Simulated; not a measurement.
# FePt3: a listed cell, distorted in several ways, part 3 of 4

How do energy, forces, pressure and gap of FePt3 change under further strains and shifts, swapped elements? Each case is one self-consistent run.

DFT PBEsol, scalar-relativistic, plane waves, PAW.

### 5 A change within a subgroup

Against the listed cell: strain xx, yy, zz, yz, xz, xy = +4.9, +4.9, -4.1, +0.0, +0.0, +0.0 %; atoms moved by 0.10 Å root mean square, at most 0.17 Å.

Contents of input.yaml:

```yaml
crystal:
  lattice:
    - [4.0527564, 0.0, 0.0]
    - [0.0, 4.0527564, 0.0]
    - [0.0, 0.0, 3.7049964]
  atoms:
    - { symbol: Fe, position: [0.0, 0.0, -0.0439632873], spin: 3.59 }
    - { symbol: Pt, position: [0.0, 0.5, 0.5105302534], spin: 0.41 }
    - { symbol: Pt, position: [0.5, 0.0, 0.5105302534], spin: 0.41 }
    - { symbol: Pt, position: [0.5, 0.5, 0.0229027804], spin: 0.41 }
basis:
  ecutwfc: 420
kpoints:
  mp_grid: { grid: [10, 10, 10] }
hamiltonian:
  xc: pbesol
scf:
  occupations: { method: gaussian, width: 0.1 }
output:
  forces: true
  stress: true
  eigenvalues: true
  populations: true
  write_density: true
  write_potential: true
  elf: true
  volumetric_format: npy
magnetization:
  spin_polarized: true
```

Started as:

```console
> dft run input.yaml --threads 1 --pin off --max-ram 2560MiB --backend cpu --events-out ev --progress --plain --runs-dir out
```

Standard output:

```text
Warning: RAYON_NUM_THREADS=1 ignored (pool sized by the plan → 1); use --threads N
Engine: dft, x86_64-unknown-linux-gnu
Pseudopotentials: kind: paw
Pseudopotential: Fe, paw, valence charge 16, recommended cutoff 420 eV (normal), Fe.paw
Pseudopotential: Pt, paw, valence charge 18, recommended cutoff 420 eV (normal), Pt.paw
Functional definition: PBEsol
  exchange = pbesol_x
  correlation = pbesol_c
Crystal: 4 atoms, lattice volume = 60.854 Å³
Basis set: ecut = 420 eV, 1197 PW (Γ), exchange–correlation on 60×60×50 points (8 copies of the dense FFT grid, shifted against one another)
Bands: 45, of which v1, the nominal top of the filled ones, is band 35 counted from 1 (34 counted from 0)
Symmetry: 8 space group operations
Space group: P4mm (ITA 99), of the structure as read, at distance tolerance 3.9e-5 Å
Magnetic group: BNS 99.163 (UNI 823), of the structure as read, at distance tolerance 3.9e-5 Å
k-points: 126 of 1000 (time reversal used)
Non-local potential: Fe, projectors of the file, l = 0: 3, l = 1: 2, l = 2: 3, l = 3: 1
Non-local potential: Pt, projectors of the file, l = 0: 3, l = 1: 2, l = 2: 2, l = 3: 1
PAW form: soft (Blöchl's): semilocal exchange-correlation on the pseudo side does not see the compensation charge
PAW frozen core: Fe, regenerated for the run's functional, and the local potential with it (the file was generated under x = pbe(κ = 0.804, μ = 0.2195149727645171), c = pbe(β = 0.06672455060314922))
PAW frozen core: Pt, regenerated for the run's functional, and the local potential with it (the file was generated under x = pbe(κ = 0.804, μ = 0.2195149727645171), c = pbe(β = 0.06672455060314922))
PAW one-centre angular grid: Fe, 590 points (default); XC on 64 Gauss nodes
PAW one-centre angular grid: Pt, 590 points (default); XC on 64 Gauss nodes
Initial density: superposition of atomic densities (chi_scale 0.1, normalization cell)
Starting moments: Σ|m| = 4.82 μB on 4 of 4 sites
Initial wavefunctions: pseudopotential atomic-orbital guess
Functional: x = pbesol(κ = 0.804, μ = 0.12345679012345678), c = pbesol(β = 0.046)
SCF iter   1: F=—  HF=-41601.153933 eV  |F-HF|=—  |Δ(HF+E_count)|=         —  Δρ=4.80e-2 (↑3.65e-2 ↓4.80e-2)  dr2=4.12e0  dr2_m=8.20e-2  M=4.508 μB ∫|m|=4.544 μB  β_m=0.30  ethr=3.10e-3  ⟨swp⟩=5.6  Hψ=36618  notcnv=0  defer=95
Mixer restart at iter 1: flushing history
preconditioner: auto → Kerker (q_TF=auto, 2.793 Å⁻¹)  [metal: Δε(μ)=0.003 eV  Ē_g=8.994 eV  σ=0.100 eV  W_gap=0.01  n_scr=26 (ndim 8)  ℏωp=29.3 eV  f_vac=0.000  D(μ)=3.77/eV (n_scr^D=30)]
spin=Collinear: Kerker preconditioning applied to the charge; magnetization (m = ρ↑ − ρ↓) channel mixes plain (no charge-response kernel on spin).
SCF iter   2: F=—  HF=-41600.783480 eV  |F-HF|=—  |Δ(HF+E_count)|=   3.70e-1  Δρ=3.35e-2 (↑2.60e-2 ↓3.35e-2)  dr2=2.22e0  dr2_m=3.38e-2  M=4.461 μB ∫|m|=4.517 μB  β_m=0.62  ethr=3.10e-3  ⟨swp⟩=2.0  Hψ=14912  notcnv=0  defer=765
SCF iter   3: F=—  HF=-41600.702862 eV  |F-HF|=—  |Δ(HF+E_count)|=   8.06e-2  Δρ=1.05e-2 (↑1.05e-2 ↓8.55e-3)  dr2=1.01e-1  dr2_m=2.60e-3  M=4.432 μB ∫|m|=4.553 μB  β_m=0.59  ethr=3.10e-3  ⟨swp⟩=2.3  Hψ=17983  notcnv=0  defer=770
SCF iter   4: F=—  HF=-41600.663866 eV  |F-HF|=—  |Δ(HF+E_count)|=   3.90e-2  Δρ=4.66e-3 (↑3.93e-3 ↓4.66e-3)  dr2=5.17e-2  dr2_m=7.35e-4  M=4.402 μB ∫|m|=4.532 μB  β_m=0.67  ethr=1.44e-4  ⟨swp⟩=2.1  Hψ=23001  notcnv=0  defer=762
SCF iter   5: F=—  HF=-41600.659675 eV  |F-HF|=—  |Δ(HF+E_count)|=   4.19e-3  Δρ=2.53e-3 (↑1.58e-3 ↓2.53e-3)  dr2=3.57e-3  dr2_m=1.12e-3  M=4.432 μB ∫|m|=4.567 μB  β_m=0.83  ethr=7.39e-5  ⟨swp⟩=1.4  Hψ=11569  notcnv=0  defer=762
SCF iter   6: F=—  HF=-41600.662641 eV  |F-HF|=—  |Δ(HF+E_count)|=   2.97e-3  Δρ=2.02e-3 (↑7.34e-4 ↓2.02e-3)  dr2=3.24e-3  dr2_m=3.27e-4  M=4.444 μB ∫|m|=4.581 μB  β_m=0.92  ethr=5.09e-6  ⟨swp⟩=2.5  Hψ=19167  notcnv=0  defer=762
SCF iter   7: F=—  HF=-41600.663003 eV  |F-HF|=—  |Δ(HF+E_count)|=   3.62e-4  Δρ=1.99e-4 (↑1.41e-4 ↓1.99e-4)  dr2=5.24e-5  dr2_m=4.13e-6  M=4.440 μB ∫|m|=4.578 μB  β_m=0.96  ethr=4.62e-6  ⟨swp⟩=2.0  Hψ=18481  notcnv=0  defer=762
SCF iter   8: F=—  HF=-41600.663010 eV  |F-HF|=—  |Δ(HF+E_count)|=   6.98e-6  Δρ=4.68e-5 (↑4.37e-5 ↓4.68e-5)  dr2=2.65e-6  dr2_m=4.04e-7  M=4.440 μB ∫|m|=4.579 μB  β_m=0.98  ethr=7.48e-8  ⟨swp⟩=2.1  Hψ=19734  notcnv=0  defer=762
SCF iter   9: F=—  HF=-41600.663011 eV  |F-HF|=—  |Δ(HF+E_count)|=   9.13e-7  Δρ=3.07e-5 (↑1.41e-5 ↓3.07e-5)  dr2=1.21e-6  dr2_m=5.27e-8  M=4.440 μB ∫|m|=4.579 μB  β_m=0.98  ethr=3.79e-9  ⟨swp⟩=2.4  Hψ=15911  notcnv=0  defer=762
SCF iter  10: F=—  HF=-41600.663011 eV  |F-HF|=—  |Δ(HF+E_count)|=   1.48e-7  Δρ=1.36e-5 (↑2.81e-6 ↓1.36e-5)  dr2=1.52e-7  dr2_m=2.84e-8  M=4.440 μB ∫|m|=4.579 μB  β_m=0.99  ethr=1.73e-9  ⟨swp⟩=2.4  Hψ=16915  notcnv=0  defer=762
SCF iter  11: F=—  HF=-41600.663011 eV  |F-HF|=—  |Δ(HF+E_count)|=   1.58e-8  Δρ=5.95e-6 (↑1.17e-6 ↓5.95e-6)  dr2=3.58e-8  dr2_m=3.78e-9  M=4.440 μB ∫|m|=4.579 μB  β_m=0.99  ethr=2.17e-10  ⟨swp⟩=1.5  Hψ=12367  notcnv=0  defer=762
SCF iter  12: F=-41600.663011 eV  HF=-41600.663011 eV  |F-HF|=1.54e-9  |Δ(HF+E_count)|=  7.42e-10  Δρ=1.07e-6 (↑4.00e-7 ↓1.07e-6)  dr2=1.66e-9  dr2_m=7.71e-11  M=4.440 μB ∫|m|=4.579 μB  ethr=5.11e-11  ⟨swp⟩=10.5  Hψ=66671  notcnv=0
SCF 1 converged in 12 iterations: F = -41600.663011 eV  dr2 = 1.66e-9
SCF converged after 12 iterations
Magnetization: 4.4403 μB (37.2201 up, 32.7799 down)
Absolute magnetization: 4.5793 μB (∫|ρ↑−ρ↓|, with the PAW one-centre terms)
Spin contamination: 0.1047 ħ² per cell (⟨S²⟩ above its minimum at these occupations)
Per-site moments (μB) at R_I (Å): [(3.303389076337887, 1.0780929103162118), (0.4112964304805509, 1.0780929103162118), (0.41129643048055103, 1.0780929103162118), (0.3104642155517717, 1.1198612915681792)]
Free energy (F): -41600.663011 eV
Harris-Foulkes:  -41600.663011 eV  (|F-HF|=1.54e-9)
Internal energy: -41600.642915 eV  (E = F + TS)
E sigma→0 (E₀):  -41600.652963 eV
Entropy (-TS):   -0.020096 eV (-5.024 meV/atom)
Fermi energy:    20.615564 eV
--- Per-component energies (eV) ---
  E_band       = -725.164990
  E_kinetic    = 2253.166031
  E_local      = -6876.167210  (includes V_loc(G=0)·N_el)
  E_nonlocal   = 833.758786
  E_hartree    = 2645.892293
  E_xc         = -894.960076
  E_vxc        = -1054.406612  (∫ρ·V_xc dr)
  E_paw        = -29285.857674  (= ΣΔE_a)
  E_vpaw       = -1173.300911  (= ΣTr[D̂ρ^β])
  E_aug_tail   = 0.001371  (compensation charges beyond the density's cutoff)
  E_ewald      = -10277.516581
  E_core_change = 1.040145  (= ΣΔE_core)
  E_smearing   = -0.020096  (= −TS)
  E_closure    = -0.000000  (closes the sum)
  Σ components = -41600.663011   (vs F -41600.663011, Δ=0.00e0)
--- Forces (eV/Å), atoms counted from 1 ---
  atom   1  Fe    -0.00000000     0.00000000     0.89724543
  atom   2  Pt     0.00000000     0.00000000    -0.06539651
  atom   3  Pt    -0.00000000     0.00000000    -0.06539651
  atom   4  Pt     0.00000000     0.00000000    -0.76644603
  max |Σ_I F_I| component: 6.37e-6 eV/Å
--- Stress (GPa, compression-positive) ---
      -13.308266       0.000000       0.000000
        0.000000     -13.308266       0.000000
        0.000000       0.000000      -4.574571
  P = ⅓ Tr σ = -10.3970 GPa (-103.970 kbar)
--- Band table (eV; the first three rows and the last of 252) ---
  k-point 0 ↑: bands = ["-78.0025", "-77.9864", "-77.8650", "-68.7752", "-34.9376", "-34.9376", "-34.9261", "-32.3421", "-32.3421", "-32.2877", "-32.1480", "-32.1480", "-32.1479", "-31.9778", "-31.9778", "-31.9556", "10.8741", "13.7068", "14.1966", "14.2867", "14.4017", "14.5607", "14.5607", "16.6786", "16.6786", "17.4014", "17.8108", "18.3011", "19.2731", "19.5634", "19.5634", "19.5897", "19.9281", "20.4817", "20.4920", "21.2081", "21.2081", "21.6109", "21.6109", "23.5588", "27.5986", "28.4999", "30.0503", "30.5381", "30.5381"]
  k-point 1 ↑: bands = ["-78.0023", "-77.9864", "-77.8652", "-68.7752", "-34.9375", "-34.9375", "-34.9261", "-32.3375", "-32.3375", "-32.2815", "-32.1485", "-32.1472", "-32.1472", "-31.9835", "-31.9835", "-31.9637", "11.0166", "13.8058", "14.3095", "14.3352", "14.4587", "14.6244", "14.6244", "16.7244", "16.7244", "17.3211", "17.8361", "18.2475", "19.2619", "19.2644", "19.2644", "19.5669", "19.8291", "20.3936", "20.4678", "20.4678", "20.4928", "22.5884", "22.5884", "22.8251", "27.5440", "28.2891", "30.8327", "30.8327", "30.8544"]
  k-point 2 ↑: bands = ["-78.0017", "-77.9864", "-77.8658", "-68.7752", "-34.9370", "-34.9370", "-34.9261", "-32.3248", "-32.3248", "-32.2635", "-32.1503", "-32.1448", "-32.1448", "-31.9995", "-31.9995", "-31.9867", "11.4334", "14.0835", "14.4601", "14.6251", "14.6304", "14.8146", "14.8146", "16.8603", "16.8603", "17.0917", "17.9073", "18.0886", "18.5417", "18.5417", "19.2360", "19.5017", "19.5355", "19.7727", "19.7727", "20.1321", "20.4947", "21.3423", "23.8810", "23.8810", "27.3948", "27.7709", "31.3337", "31.3337", "31.7239"]
  k-point 125 ↓: bands = ["-77.7512", "-77.7512", "-77.6856", "-65.0186", "-32.1729", "-32.0350", "-32.0350", "-32.0049", "-31.8356", "-31.7889", "-31.7183", "-31.7117", "-31.7117", "-31.2376", "-31.2376", "-31.2308", "14.1137", "14.1137", "14.1499", "14.1646", "16.4847", "16.9710", "16.9710", "17.9735", "17.9869", "17.9869", "18.1818", "19.0044", "20.0447", "20.0447", "20.0460", "20.1658", "20.6234", "20.6234", "21.1408", "21.3323", "21.4642", "21.5780", "21.5780", "21.7565", "25.8622", "25.8622", "26.1526", "27.6316", "35.2653"]
--- Löwdin populations: 4 sites ---
  site symbol       q [e]    m [muB]
     0     Fe     15.3938     3.2868
     1     Pt     17.9679     0.4443
     2     Pt     17.9679     0.4443
     3     Pt     17.9756     0.3359
  spilling = 0.009926 (of n_electrons = 70.000000)
```

It took 53 s on 1 thread of Intel Xeon 6975P-C (Granite Rapids), shared host; peak memory 0.74 GiB.

Site by site:

```
atom  moment in the atom's sphere (μB)  Löwdin electrons
 Fe1                              3.30             15.39
 Pt2                              0.41             17.97
 Pt3                              0.41             17.97
 Pt4                              0.31             17.98
```

The Löwdin counts miss 0.69 of the 70 electrons, which the atomic orbitals do not span, so they are no charges.

Density in a lattice plane of the grid's cell (edges 4.05 and 3.70 Å, at 0.000 of the third edge), which holds Fe and Pt.

Ten even steps from ' ' (0.13 e/Å³) to '@' (34.83 e/Å³):
```
@@%%==::                                  ::==%%
**++--..                                  ..--++
::::..                                      ..::
                                                
                                                
                    ..........                  
                  ....::::::....                
                  ..::::--::::..                
                ....::------::....              
                  ..::::::::::..                
                  ....::::::....                
                      ......                    
                                                
                                                
                                                
....                                          ..
==--::..                                  ..::--
%%**==..                                  ..==**
```
Columns run along the first of these edges and rows up along the second, over one cell in 24 and 18 even steps from the bottom left corner. Atoms in the plane (fractional): Fe at (0.00, 0.96), Pt at (0.50, 0.51).

ELF in the same plane.

Ten even steps from '0' (0.11) to '9' (0.89):
```
997531000110001100013579
886421001111111110012468
654310112222222221101345
322101122233333222110122
000011233345554333211000
000112234566666543221100
001122235667776653222110
001122245677777654222110
001112246677777664221110
001112245677777654221110
000111234667776643211100
000111223456665432211100
000011222334443322211000
000001122222222222110000
111000111111111111100011
443210001111111110001234
775420000000000000002457
997531000000000000013579
```
Columns run along the first of these edges and rows up along the second, over one cell in 24 and 18 even steps from the bottom left corner. Atoms in the plane (fractional): Fe at (0.00, 0.96), Pt at (0.50, 0.51).

Both are smooth fields of the valence electrons: close to the nuclei they are not physical.

Spin density (up less down) in a lattice plane of the grid's cell (edges 4.05 and 3.70 Å, at 0.000 of the third edge), which holds Fe and Pt.

Values in e/Å³, 10 rows by 12 columns:
```
 6.16  2.84  0.56  0.07  0.00  0.00 -0.01  0.00  0.00  0.07  0.56  2.84
 1.34  0.67  0.15  0.02  0.00  0.01  0.01  0.01  0.00  0.02  0.15  0.67
 0.16  0.10  0.02  0.00  0.02  0.07  0.09  0.07  0.02  0.00  0.02  0.10
 0.01  0.01  0.00  0.01  0.09  0.15  0.14  0.15  0.09  0.01  0.00  0.01
 0.00 -0.01  0.00  0.03  0.12  0.16  0.17  0.16  0.12  0.03  0.00 -0.01
 0.00  0.00  0.00  0.02  0.08  0.13  0.13  0.13  0.08  0.02  0.00  0.00
 0.03  0.02  0.01  0.01  0.02  0.06  0.07  0.06  0.02  0.01  0.01  0.02
 0.21  0.13  0.05  0.01  0.00  0.00  0.01  0.00  0.00  0.01  0.05  0.13
 1.62  0.82  0.20  0.04  0.00  0.00 -0.01  0.00  0.00  0.04  0.20  0.82
 6.96  3.20  0.63  0.09  0.01  0.00 -0.01  0.00  0.01  0.09  0.63  3.20
```
Columns run along the first of these edges and rows up along the second, over one cell in 12 and 10 even steps from the bottom left corner. Atoms in the plane (fractional): Fe at (0.00, 0.96), Pt at (0.50, 0.51).

(Continued in part 4 of 4.)
